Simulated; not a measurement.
# CdSeS4: from a guess to a relaxed structure, part 3 of 3

Aim: relax a trial structure of CdSeS4 and see where it ends.

DFT PBE, scalar-relativistic, plane waves, PAW.

**5. The same system, input altered**

input.yaml

```yaml
crystal:
  lattice:
    - [0.0, 3.863831415, 3.863831415]
    - [3.863831415, 0.0, 3.863831415]
    - [3.863831415, 3.863831415, 0.0]
  atoms:
    - { symbol: Cd, position: [0.0, 0.0, 0.0] }
    - { symbol: Se, position: [0.75, 0.75, 0.75] }
    - { symbol: S, position: [0.3871215921, 0.3871215921, 0.8386352237] }
    - { symbol: S, position: [0.3871215921, 0.3871215921, 0.3871215921] }
    - { symbol: S, position: [0.8386352237, 0.3871215921, 0.3871215921] }
    - { symbol: S, position: [0.3871215921, 0.8386352237, 0.3871215921] }
basis:
  ecutwfc: "520 ev"
kpoints:
  mp_grid: { grid: [8, 8, 8] }
hamiltonian:
  xc: pbe
scf:
  occupations: { method: gaussian, width: 0.1 }
  max_iter: 50
output:
  forces: true
  eigenvalues: true
  stress: true
```

On the command line:

```bash
$ dft run input.yaml --threads 1 --pin off --max-ram 2560MiB --backend cpu --events-out ev --progress --plain --runs-dir out
```

Standard output:

```text
Error: YAML parse error: error: line 14 column 12: unknown unit factor `ev` — a unit is read by its exact case: `eV` is a unit here, `ev` is not
  --> <input>:14:12
   |
12 |     - { symbol: S, position: [0.3871215921, 0.8386352237, 0.3871215921] }
13 | basis:
14 |   ecutwfc: "520 ev"
   |            ^ unknown unit factor `ev` — a unit is read by its exact case: `eV` is a unit here, `ev` is not
15 | kpoints:
16 |   mp_grid: { grid: [8, 8, 8] }
   |
```

It took 0.02 s on 1 thread of Arm Neoverse V2, shared host; peak memory 0.021 GiB.

**6. Why it ended so**

The program refused the input before any cycle. It says: «line 14 column 12: unknown unit factor `ev` — a unit is read by its exact case: `eV` is a unit here, `ev` is not»

Look at the input: basis.ecutwfc is 520 ev. The unit is at fault.


**7. Summary of results**

This closing draws on all 3 parts. Changes of volume or cell count from the first structure of part 1.

```
                              quantity                                                                      value
symmetry at the end (tolerance 0.05 Å)                                                space group F-43m (No. 216)
                     conventional cell  a = 7.728 Å, b = 7.728 Å, c = 7.728 Å, α = 90.00°, β = 90.00°, γ = 90.00°
                                volume                                                              19.23 Å³/atom
              energy over the elements                                                              +0.87 eV/atom
                       gap on the mesh                                                               none (metal)
```

What this shows: The space group F-43m (No. 216) is kept, and the volume per atom shrinks by 15.5 % from the first guess. With a positive formation energy it can't be a ground state. No finished test with a distortion of lower symmetry is shown, so the end may be a saddle point. The final runs have no spin polarisation, so a magnetic state may lie lower.
